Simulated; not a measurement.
# SnPb2O4: from the listed structure to its properties, part 2 of 3

The task, for SnPb2O4: relax cell and atoms and compute bands, density of states and charges.

DFT PBEsol, scalar-relativistic, plane waves, PAW.

### 3 The relaxation

input.yaml reads:

```yaml
crystal:
  lattice:
    - [8.80197414, 0.0, 0.0]
    - [0.0, 8.80197414, 0.0]
    - [0.0, 0.0, 6.35837329]
  atoms:
    - { symbol: Sn, position: [0.0, 0.5, 0.75] }
    - { symbol: Sn, position: [0.5, 0.0, 0.25] }
    - { symbol: Sn, position: [0.0, 0.5, 0.25] }
    - { symbol: Sn, position: [0.5, 0.0, 0.75] }
    - { symbol: Pb, position: [0.35752428, 0.6610545, 0.0] }
    - { symbol: Pb, position: [0.64247572, 0.3389455, 0.0] }
    - { symbol: Pb, position: [0.14247572, 0.1610545, 0.0] }
    - { symbol: Pb, position: [0.85752428, 0.8389455, 0.0] }
    - { symbol: Pb, position: [0.8389455, 0.14247572, 0.5] }
    - { symbol: Pb, position: [0.1610545, 0.85752428, 0.5] }
    - { symbol: Pb, position: [0.6610545, 0.64247572, 0.5] }
    - { symbol: Pb, position: [0.3389455, 0.35752428, 0.5] }
    - { symbol: O, position: [0.3760782, 0.09605964, 0.5] }
    - { symbol: O, position: [0.6239218, 0.90394036, 0.5] }
    - { symbol: O, position: [0.1239218, 0.59605964, 0.5] }
    - { symbol: O, position: [0.8760782, 0.40394036, 0.5] }
    - { symbol: O, position: [0.40394036, 0.1239218, 0.0] }
    - { symbol: O, position: [0.59605964, 0.8760782, 0.0] }
    - { symbol: O, position: [0.09605964, 0.6239218, 0.0] }
    - { symbol: O, position: [0.90394036, 0.3760782, 0.0] }
    - { symbol: O, position: [0.1652844, 0.3347156, 0.75] }
    - { symbol: O, position: [0.8347156, 0.6652844, 0.75] }
    - { symbol: O, position: [0.3347156, 0.8347156, 0.25] }
    - { symbol: O, position: [0.6652844, 0.1652844, 0.25] }
    - { symbol: O, position: [0.3347156, 0.8347156, 0.75] }
    - { symbol: O, position: [0.6652844, 0.1652844, 0.75] }
    - { symbol: O, position: [0.1652844, 0.3347156, 0.25] }
    - { symbol: O, position: [0.8347156, 0.6652844, 0.25] }
basis:
  ecutwfc: 420
kpoints:
  mp_grid: { grid: [4, 4, 4] }
hamiltonian:
  xc: pbesol
scf:
  occupations: { method: gaussian, width: 0.02 }
output:
  forces: true
  stress: true
  eigenvalues: true
  write_density: true
  write_potential: true
  elf: true
  volumetric_format: npy
relax:
  adjacent_minimum: "off"
  f_tol: 0.005
  max_steps: 80
  cell: { stress_tol: 0.05 }
```

Run with:

```
dft run input.yaml --threads 8 --pin off --max-ram 22528MiB --backend cpu --events-out ev --progress --plain --runs-dir out
```

Standard output:

```text
Warning: RAYON_NUM_THREADS=8 ignored (pool sized by the plan → 8); use --threads N
Engine: dft, x86_64-unknown-linux-gnu
Pseudopotentials: kind: paw
Pseudopotential: Sn, paw, valence charge 14, recommended cutoff 420 eV (normal), Sn.paw
Pseudopotential: Pb, paw, valence charge 14, recommended cutoff 420 eV (normal), Pb.paw
Pseudopotential: O, paw, valence charge 6, recommended cutoff 420 eV (normal), O.paw
Functional definition: PBEsol
  exchange = pbesol_x
  correlation = pbesol_c
Crystal: 28 atoms, lattice volume = 492.613 Å³
Basis set: ecut = 420 eV, 9621 PW (Γ), exchange–correlation on 120×120×90 points (8 copies of the dense FFT grid, shifted against one another)
Bands: 160, of which v1, the nominal top of the filled ones, is band 132 counted from 1 (131 counted from 0)
Symmetry: 16 space group operations
Space group: P42/mbc (ITA 135), of the structure as read, at distance tolerance 7.9e-5 Å
k-points: 18 of 64
Non-local potential: Sn, projectors of the file, l = 0: 2, l = 1: 2, l = 2: 2, l = 3: 2
Non-local potential: Pb, projectors of the file, l = 0: 2, l = 1: 2, l = 2: 2, l = 3: 2
Non-local potential: O, projectors of the file, l = 0: 2, l = 1: 2, l = 2: 1
PAW form: soft (Blöchl's): semilocal exchange-correlation on the pseudo side does not see the compensation charge
PAW frozen core: Sn, regenerated for the run's functional, and the local potential with it (the file was generated under x = pbe(κ = 0.804, μ = 0.2195149727645171), c = pbe(β = 0.06672455060314922))
PAW frozen core: Pb, regenerated for the run's functional, and the local potential with it (the file was generated under x = pbe(κ = 0.804, μ = 0.2195149727645171), c = pbe(β = 0.06672455060314922))
PAW frozen core: O, regenerated for the run's functional, and the local potential with it (the file was generated under x = pbe(κ = 0.804, μ = 0.2195149727645171), c = pbe(β = 0.06672455060314922))
PAW one-centre angular grid: Sn, 590 points (default); XC on 64 Gauss nodes
PAW one-centre angular grid: Pb, 590 points (default); XC on 64 Gauss nodes
PAW one-centre angular grid: O, 110 points (default); XC on 64 Gauss nodes
Initial density: superposition of atomic densities (neutral atoms: chi_scale 0, normalization atom), corrected by the library's trained network
Initial wavefunctions: pseudopotential atomic-orbital guess
Functional: x = pbesol(κ = 0.804, μ = 0.12345679012345678), c = pbesol(β = 0.046)
SCF iter   1: F=—  HF=-126810.643623 eV  |F-HF|=—  |Δ(HF+E_count)|=         —  Δρ=1.38e-2  dr2=8.13e-1  ethr=1.77e-3  ⟨swp⟩=6.3  Hψ=12283  notcnv=0  defer=98
preconditioner: auto → Resta (q_TF=auto, 2.459 Å⁻¹)  ε∞=3.8  [insulator: Δε(μ)=2.037 eV  Ē_g=16.355 eV  σ=0.020 eV  W_gap=1.00  n_scr=120 (ndim 8)  ℏωp=27.2 eV  f_vac=0.069  D(μ)=0.00/eV (n_scr^D=0)  ε∞_Penn≈3.8]
SCF iter   2: F=—  HF=-126810.464427 eV  |F-HF|=—  |Δ(HF+E_count)|=   1.79e-1  Δρ=4.16e-3  dr2=6.39e-2  ethr=3.08e-4  ⟨swp⟩=2.2  Hψ=4291  notcnv=0  defer=394
SCF iter   3: F=—  HF=-126810.451447 eV  |F-HF|=—  |Δ(HF+E_count)|=   1.30e-2  Δρ=1.19e-3  dr2=6.05e-3  ethr=2.42e-5  ⟨swp⟩=2.0  Hψ=3594  notcnv=0  defer=394
SCF iter   4: F=—  HF=-126810.451472 eV  |F-HF|=—  |Δ(HF+E_count)|=   2.48e-5  Δρ=5.98e-4  dr2=1.62e-3  ethr=2.29e-6  ⟨swp⟩=2.0  Hψ=4926  notcnv=0  defer=394
SCF iter   5: F=—  HF=-126810.451306 eV  |F-HF|=—  |Δ(HF+E_count)|=   1.66e-4  Δρ=2.09e-4  dr2=2.07e-4  ethr=6.15e-7  ⟨swp⟩=2.0  Hψ=4382  notcnv=0  defer=394
SCF iter   6: F=—  HF=-126810.451349 eV  |F-HF|=—  |Δ(HF+E_count)|=   4.26e-5  Δρ=4.73e-5  dr2=1.29e-5  ethr=7.83e-8  ⟨swp⟩=2.0  Hψ=3494  notcnv=0  defer=394
SCF iter   7: F=—  HF=-126810.451009 eV  |F-HF|=—  |Δ(HF+E_count)|=   3.40e-4  Δρ=1.24e-5  dr2=9.66e-7  ethr=4.91e-9  ⟨swp⟩=2.0  Hψ=3726  notcnv=0  defer=394
SCF iter   8: F=-126810.451009 eV  HF=-126810.451009 eV  |F-HF|=2.24e-8  |Δ(HF+E_count)|=   6.78e-7  Δρ=3.28e-6  dr2=6.92e-8  ethr=3.79e-11  ⟨swp⟩=17.8  Hψ=25635  notcnv=0
SCF 1 converged in 8 iterations: F = -126810.451009 eV  dr2 = 6.92e-8
relax step   1: F+E_penalty+E_count = -126810.45100924 eV  Δ(F+E_penalty+E_count) = +0.000e0 eV  max|allowed force component| = 7.571e-2 eV/Å  Δτ_max = 0.0000 Å  P = -0.312 GPa  Ω = 492.613 Å³  (8 SCF iters, dr2 threshold 1.00e-7 eV, accepted)
[... from here on, the SCF cycles and remarks between the steps are left out ...]
relax step   2: F+E_penalty+E_count = -126810.47997751 eV  Δ(F+E_penalty+E_count) = -2.897e-2 eV  max|allowed force component| = 3.834e-2 eV/Å  Δτ_max = 0.0164 Å  P = +0.422 GPa  Ω = 485.723 Å³  energy of the carried Pulay correction = +2.101e-2 eV  (7 SCF iters, dr2 threshold 6.22e-7 eV, accepted)
relax step   3: F+E_penalty+E_count = -126810.47409420 eV  Δ(F+E_penalty+E_count) = +5.883e-3 eV  max|allowed force component| = 3.649e-2 eV/Å  Δτ_max = 0.0095 Å  P = -0.031 GPa  Ω = 489.445 Å³  energy of the carried Pulay correction = +9.625e-3 eV  (6 SCF iters, dr2 threshold 5.34e-7 eV, accepted)
relax step   4: F+E_penalty+E_count = -126810.47552589 eV  Δ(F+E_penalty+E_count) = -1.432e-3 eV  max|allowed force component| = 1.333e-2 eV/Å  Δτ_max = 0.0015 Å  P = +0.002 GPa  Ω = 489.139 Å³  energy of the carried Pulay correction = +1.056e-2 eV  (6 SCF iters, dr2 threshold 8.32e-8 eV, accepted)
relax step   5: F+E_penalty+E_count = -126810.47595408 eV  Δ(F+E_penalty+E_count) = -4.282e-4 eV  max|allowed force component| = 1.411e-3 eV/Å  Δτ_max = 0.0022 Å  P = -0.004 GPa  Ω = 489.068 Å³  energy of the carried Pulay correction = +1.077e-2 eV  (6 SCF iters, dr2 threshold 1.11e-8 eV, accepted)
relax step   6: F+E_penalty+E_count = -126810.46623377 eV  Δ(F+E_penalty+E_count) = +9.720e-3 eV  max|allowed force component| = 1.353e-3 eV/Å  Δτ_max = 0.0000 Å  P = -0.035 GPa  Ω = 489.068 Å³  stress off target by 5.14e-2 GPa  SCF on the basis re-selected at this cell (its energy is not comparable with the rows above)  (6 SCF iters)
relax step   7: F+E_penalty+E_count = -126810.46735539 eV  Δ(F+E_penalty+E_count) = -1.122e-3 eV  max|allowed force component| = 6.341e-4 eV/Å  Δτ_max = 0.0008 Å  P = +0.003 GPa  Ω = 488.721 Å³  energy of the carried Pulay correction = +1.050e-3 eV  (6 SCF iters, dr2 threshold 6.59e-9 eV, accepted)
relax step   8: F+E_penalty+E_count = -126810.46631562 eV  Δ(F+E_penalty+E_count) = +1.040e-3 eV  max|allowed force component| = 6.350e-4 eV/Å  Δτ_max = 0.0000 Å  P = +0.001 GPa  Ω = 488.721 Å³  stress off target by 1.03e-2 GPa  SCF on the basis re-selected at this cell (its energy is not comparable with the rows above)  (5 SCF iters)
basis re-selected at this cell: Δ(F+E_penalty+E_count) = +1.040e-3 eV, ΔP = -0.002 GPa vs the last step (what re-selecting the basis moved, of the pressure what is left beyond the Pulay correction that the steps carried, after the strain that the cell walked since its last selection, with what the two solves' SCF thresholds leave and, on support functions, any second-order correction that the steps lacked; it is no measure of the basis error at this ecutwfc). This SCF's stress stands 1.03e-2 GPa from its target on what of the cell is left free (relax.cell.stress_tol is 5.00e-2 GPa) and its largest allowed force component is 6.35e-4 eV/Å (relax.f_tol is 5.00e-3 eV/Å): within both
SCF converged after 5 iterations
Free energy (F): -126810.466316 eV
Harris-Foulkes:  -126810.466316 eV  (|F-HF|=1.31e-10)
Internal energy: -126810.466316 eV  (E = F + TS)
E sigma→0 (E₀):  -126810.466316 eV
Fermi energy:    8.698086 eV
--- Per-component energies (eV) ---
  E_band       = -921.545183
  E_kinetic    = 5857.415660
  E_local      = -20975.904728  (includes V_loc(G=0)·N_el)
  E_nonlocal   = 3486.633089
  E_hartree    = 9187.906367
  E_xc         = -4420.895071
  E_vxc        = -2930.529992  (∫ρ·V_xc dr)
  E_paw        = -100784.462287  (= ΣΔE_a)
  E_vpaw       = -4735.010406  (= ΣTr[D̂ρ^β])
  E_aug_tail   = 0.038617  (compensation charges beyond the density's cutoff)
  E_ewald      = -19163.398861
  E_core_change = 2.200898  (= ΣΔE_core)
  E_smearing   = -0.000000  (= −TS)
  E_closure    = -0.000000  (closes the sum)
  Σ components = -126810.466316   (vs F -126810.466316, Δ=0.00e0)
--- Forces (eV/Å), atoms counted from 1 ---
  atom   1  Sn    -0.00000000     0.00000000    -0.00000000
  atom   2  Sn     0.00000000     0.00000000    -0.00000000
  atom   3  Sn     0.00000000     0.00000000     0.00000000
  atom   4  Sn     0.00000000    -0.00000000     0.00000000
  atom   5  Pb     0.00020980    -0.00030752     0.00000000
  atom   6  Pb    -0.00020980     0.00030752     0.00000000
  atom   7  Pb    -0.00020980    -0.00030752     0.00000000
  atom   8  Pb     0.00020980     0.00030752     0.00000000
  atom   9  Pb     0.00030752    -0.00020980     0.00000000
  atom  10  Pb    -0.00030752     0.00020980     0.00000000
  atom  11  Pb    -0.00030752    -0.00020980     0.00000000
  atom  12  Pb     0.00030752     0.00020980     0.00000000
  atom  13  O     -0.00049924     0.00063499     0.00000000
  atom  14  O      0.00049924    -0.00063499     0.00000000
  atom  15  O      0.00049924     0.00063499     0.00000000
  atom  16  O     -0.00049924    -0.00063499     0.00000000
  atom  17  O     -0.00063499     0.00049924     0.00000000
  atom  18  O      0.00063499    -0.00049924     0.00000000
  atom  19  O      0.00063499     0.00049924     0.00000000
  atom  20  O     -0.00063499    -0.00049924     0.00000000
  atom  21  O     -0.00028526     0.00028526    -0.00000000
  atom  22  O      0.00028526    -0.00028526     0.00000000
  atom  23  O      0.00028526     0.00028526    -0.00000000
  atom  24  O     -0.00028526    -0.00028526    -0.00000000
  atom  25  O      0.00028526     0.00028526     0.00000000
  atom  26  O     -0.00028526    -0.00028526     0.00000000
  atom  27  O     -0.00028526     0.00028526     0.00000000
  atom  28  O      0.00028526    -0.00028526    -0.00000000
  max |Σ_I F_I| component: 6.07e-18 eV/Å
--- Stress (GPa, compression-positive) ---
       -0.003380       0.000000       0.000000
        0.000000      -0.003380       0.000000
        0.000000       0.000000       0.010262
  P = ⅓ Tr σ = 0.0012 GPa (0.012 kbar)
--- Band table (eV; the first three rows and the last of 18) ---
  k-point 0: bands = ["-13.3054", "-13.3054", "-13.2330", "-13.2268", "-12.9625", "-12.9587", "-12.6701", "-12.6688", "-12.6117", "-12.6117", "-12.5444", "-12.5444", "-12.5197", "-12.5191", "-12.4906", "-12.4903", "-12.4316", "-12.4311", "-12.4262", "-12.4262", "-10.7796", "-10.6707", "-9.9690", "-9.9690", "-9.9322", "-9.9322", "-9.8777", "-9.7785", "-9.6475", "-9.6388", "-9.6271", "-9.6271", "-8.9928", "-8.7235", "-8.5365", "-8.5365", "-7.7672", "-7.7661", "-7.7559", "-7.7559", "-7.6837", "-7.6620", "-7.6620", "-7.6498", "-7.6494", "-7.6494", "-7.6486", "-7.6444", "-7.6314", "-7.6255", "-7.6216", "-7.6164", "-7.6157", "-7.6157", "-7.6130", "-7.6084", "-7.6058", "-7.6042", "-7.6042", "-7.5871", "-7.5705", "-7.5705", "-7.5432", "-7.5432", "-7.5109", "-7.4510", "-7.3670", "-7.3134", "-7.3134", "-7.0833", "-7.0833", "-6.7819", "-6.7589", "-6.7524", "-6.7524", "-6.6483", "-0.7130", "-0.1077", "0.1161", "0.1161", "0.3699", "0.3829", "0.7227", "1.4112", "1.4112", "1.4658", "1.8869", "2.7574", "2.7574", "2.8933", "2.9058", "3.1457", "3.5766", "3.5766", "4.1747", "4.1747", "4.2877", "4.2921", "4.4520", "4.7446", "4.7446", "4.8913", "4.9313", "5.1011", "5.1200", "5.1532", "5.1713", "5.1713", "5.3842", "5.3842", "5.4748", "5.6273", "5.6273", "5.8843", "6.1162", "6.1162", "6.1640", "6.2159", "6.3634", "6.3952", "6.3952", "6.4768", "6.5412", "6.5412", "6.5518", "6.7480", "6.8590", "6.9048", "7.0126", "7.0126", "7.5383", "7.5383", "9.7582", "10.0634", "10.7491", "10.9786", "11.4900", "11.5950", "11.5950", "11.8650", "11.8749", "11.8749", "11.9622", "12.2313", "12.8786", "12.8786", "12.9755", "13.0240", "13.2151", "13.4056", "13.4056", "13.5884", "13.5884", "14.3133", "14.3133", "14.5216", "14.7521", "14.8265", "14.9406", "15.0302"]
[... 3 lines left out ...]
--- Relaxed structure (6 steps of the walk, 6 accepted, 2 SCFs on fresh bases) ---
  F+E_penalty+E_count = -126810.46631562 eV   max|allowed force component| = 6.350e-4 eV/Å   (the final SCF, on the basis selected at the relaxed cell)
  cell:  # Å, volume = 488.7214 Å³
    - [8.752609634270835, -8.250374095714352e-34, 0.0]
    - [-8.250374095714352e-34, 8.752609634270835, 0.0]
    - [0.0, 0.0, 6.379493699654322]
  atoms:
    - { symbol: Sn, position: [5.630955862482417e-20, 0.5, 0.75] }
    - { symbol: Sn, position: [0.5, 1.2812624179281218e-20, 0.25] }
    - { symbol: Sn, position: [5.630955862482413e-20, 0.5, 0.25] }
    - { symbol: Sn, position: [0.5, 1.2812624179281177e-20, 0.75] }
    - { symbol: Pb, position: [0.3587409121978466, 0.6609457286950492, 1.3522171702257852e-36] }
    - { symbol: Pb, position: [0.6412590878021535, 0.33905427130495086, 1.3522171702257852e-36] }
    - { symbol: Pb, position: [0.14125908780215343, 0.16094572869504908, 1.3522171702257852e-36] }
    - { symbol: Pb, position: [0.8587409121978465, 0.8390542713049507, 1.3522171702257852e-36] }
    - { symbol: Pb, position: [0.8390542713049507, 0.14125908780215343, 0.5] }
    - { symbol: Pb, position: [0.16094572869504908, 0.8587409121978465, 0.5] }
    - { symbol: Pb, position: [0.6609457286950492, 0.6412590878021535, 0.5] }
    - { symbol: Pb, position: [0.33905427130495086, 0.3587409121978466, 0.5] }
    - { symbol: O, position: [0.37426699788845846, 0.09545096760208252, 0.5] }
    - { symbol: O, position: [0.6257330021115416, 0.9045490323979175, 0.5] }
    - { symbol: O, position: [0.12573300211154156, 0.5954509676020825, 0.5] }
    - { symbol: O, position: [0.8742669978884584, 0.40454903239791745, 0.5] }
    - { symbol: O, position: [0.40454903239791745, 0.12573300211154156, 1.3522171702257852e-36] }
    - { symbol: O, position: [0.5954509676020825, 0.8742669978884584, 1.3522171702257852e-36] }
    - { symbol: O, position: [0.09545096760208252, 0.6257330021115416, 1.3522171702257852e-36] }
    - { symbol: O, position: [0.9045490323979175, 0.37426699788845846, 1.3522171702257852e-36] }
    - { symbol: O, position: [0.1659990752045375, 0.3340009247954625, 0.75] }
    - { symbol: O, position: [0.8340009247954624, 0.6659990752045376, 0.75] }
    - { symbol: O, position: [0.3340009247954625, 0.8340009247954624, 0.25] }
    - { symbol: O, position: [0.6659990752045376, 0.1659990752045375, 0.25] }
    - { symbol: O, position: [0.3340009247954625, 0.8340009247954624, 0.75] }
    - { symbol: O, position: [0.6659990752045376, 0.1659990752045375, 0.75] }
    - { symbol: O, position: [0.1659990752045375, 0.3340009247954625, 0.25] }
    - { symbol: O, position: [0.8340009247954624, 0.6659990752045376, 0.25] }
```

Run time: 1.8 min. Hardware: 8 threads of Intel Xeon 6975P-C (Granite Rapids), shared host; peak memory 3.6 GiB.

Step by step:

```
step  energy from step 1 (eV/cell)  largest force component (eV/Å)  pressure (GPa)  volume (Å³)
   1                        0.0000                          0.0757           -0.31       492.61
   2                       -0.0290                          0.0383            0.42       485.72
   3                       -0.0231                          0.0365           -0.03       489.44
   4                       -0.0245                          0.0133            0.00       489.14
   5                       -0.0249                          0.0014            0.00       489.07
   6                       -0.0152                          0.0014           -0.04       489.07
   7                       -0.0163                          0.0006            0.00       488.72
   8                       -0.0153                          0.0006            0.00       488.72
```

Step 1 is the start. Steps 6, 8 each repeat the geometry before them on a plane-wave basis chosen anew, so the energy can jump there without any move. The walk judges its steps with a correction for the finite basis (Pulay term) that this column leaves out, so accepted steps can climb here and lower ones be refused.

|  | before | after | change |
| --- | --- | --- | --- |
| a (Å) | 8.802 | 8.753 | -0.6 % |
| b (Å) | 8.802 | 8.753 | -0.6 % |
| c (Å) | 6.358 | 6.379 | +0.3 % |
| volume (Å³/atom) | 17.59 | 17.45 | -0.8 % |
| shortest distance (Å) | 2.057 | 2.055 | -0.1 % |
| space group (0.01 Å) | P4_2/mbc | P4_2/mbc | same |

Forces and stress were held to the start's 16 operations: a distortion of lower symmetry was not tested.

Density in a lattice plane of the grid's cell (edges 8.75 and 8.75 Å, at 0.000 of the third edge), which holds Pb and O.

Values in e/Å³, 12 rows by 12 columns:
```
0.17 0.03 0.02 0.02 0.04 0.07 0.48 4.42 1.15 0.36 2.22 1.35
0.27 0.03 0.02 0.05 0.11 0.10 0.46 4.79 1.20 0.76 8.20 4.37
0.16 0.19 0.11 0.22 1.39 0.85 0.16 0.19 0.11 0.22 1.39 0.85
0.46 4.79 1.20 0.76 8.20 4.37 0.27 0.03 0.02 0.05 0.11 0.10
0.48 4.42 1.15 0.36 2.22 1.35 0.17 0.03 0.02 0.02 0.04 0.07
0.20 0.24 0.11 0.06 0.14 0.13 0.08 0.13 0.14 0.06 0.11 0.24
0.48 0.07 0.04 0.02 0.02 0.03 0.17 1.35 2.22 0.36 1.15 4.42
0.46 0.10 0.11 0.05 0.02 0.03 0.27 4.37 8.20 0.76 1.20 4.79
0.16 0.85 1.39 0.22 0.11 0.19 0.16 0.85 1.39 0.22 0.11 0.19
0.27 4.37 8.20 0.76 1.20 4.79 0.46 0.10 0.11 0.05 0.02 0.03
0.17 1.35 2.22 0.36 1.15 4.42 0.48 0.07 0.04 0.02 0.02 0.03
0.08 0.13 0.14 0.06 0.11 0.24 0.20 0.24 0.11 0.06 0.14 0.13
```
Columns run along the first of these edges and rows up along the second, over one cell in 12 and 12 even steps from the bottom left corner. Atoms in the plane (fractional): Pb at (0.36, 0.66), Pb at (0.64, 0.34), Pb at (0.14, 0.16), Pb at (0.86, 0.84), O at (0.40, 0.13), O at (0.60, 0.87), O at (0.10, 0.63), O at (0.90, 0.37).

ELF in the same plane.

Ten even steps from '0' (0.00) to '9' (0.85):
```
311210000001379972245555
530000000002796794242245
530000000001896893320015
310000011211499972330025
136621244442136621244442
499972330025310000011211
896893320015530000000001
796794242245530000000002
379972245555311210000001
123420035653135653002432
310000001211355554227997
720000000003554224249769
810000000003551002339869
411211000001352003327999
124444212663124444212663
352003327999411211000001
551002339869810000000003
554224249769720000000003
355554227997310000001211
135653002432123420035653
```
Columns run along the first of these edges and rows up along the second, over one cell in 24 and 20 even steps from the bottom left corner. Atoms in the plane (fractional): Pb at (0.36, 0.66), Pb at (0.64, 0.34), Pb at (0.14, 0.16), Pb at (0.86, 0.84), O at (0.40, 0.13), O at (0.60, 0.87), O at (0.10, 0.63), O at (0.90, 0.37).

Both are smooth fields of the valence electrons: close to the nuclei they are not physical.

Outside the cores ELF peaks at 0.86 in the shell around O, 0.5 Å from O; 0.56 beside Pb, off the lines to its neighbours, 1.4 Å from Pb.

[end of part 2 of 3]
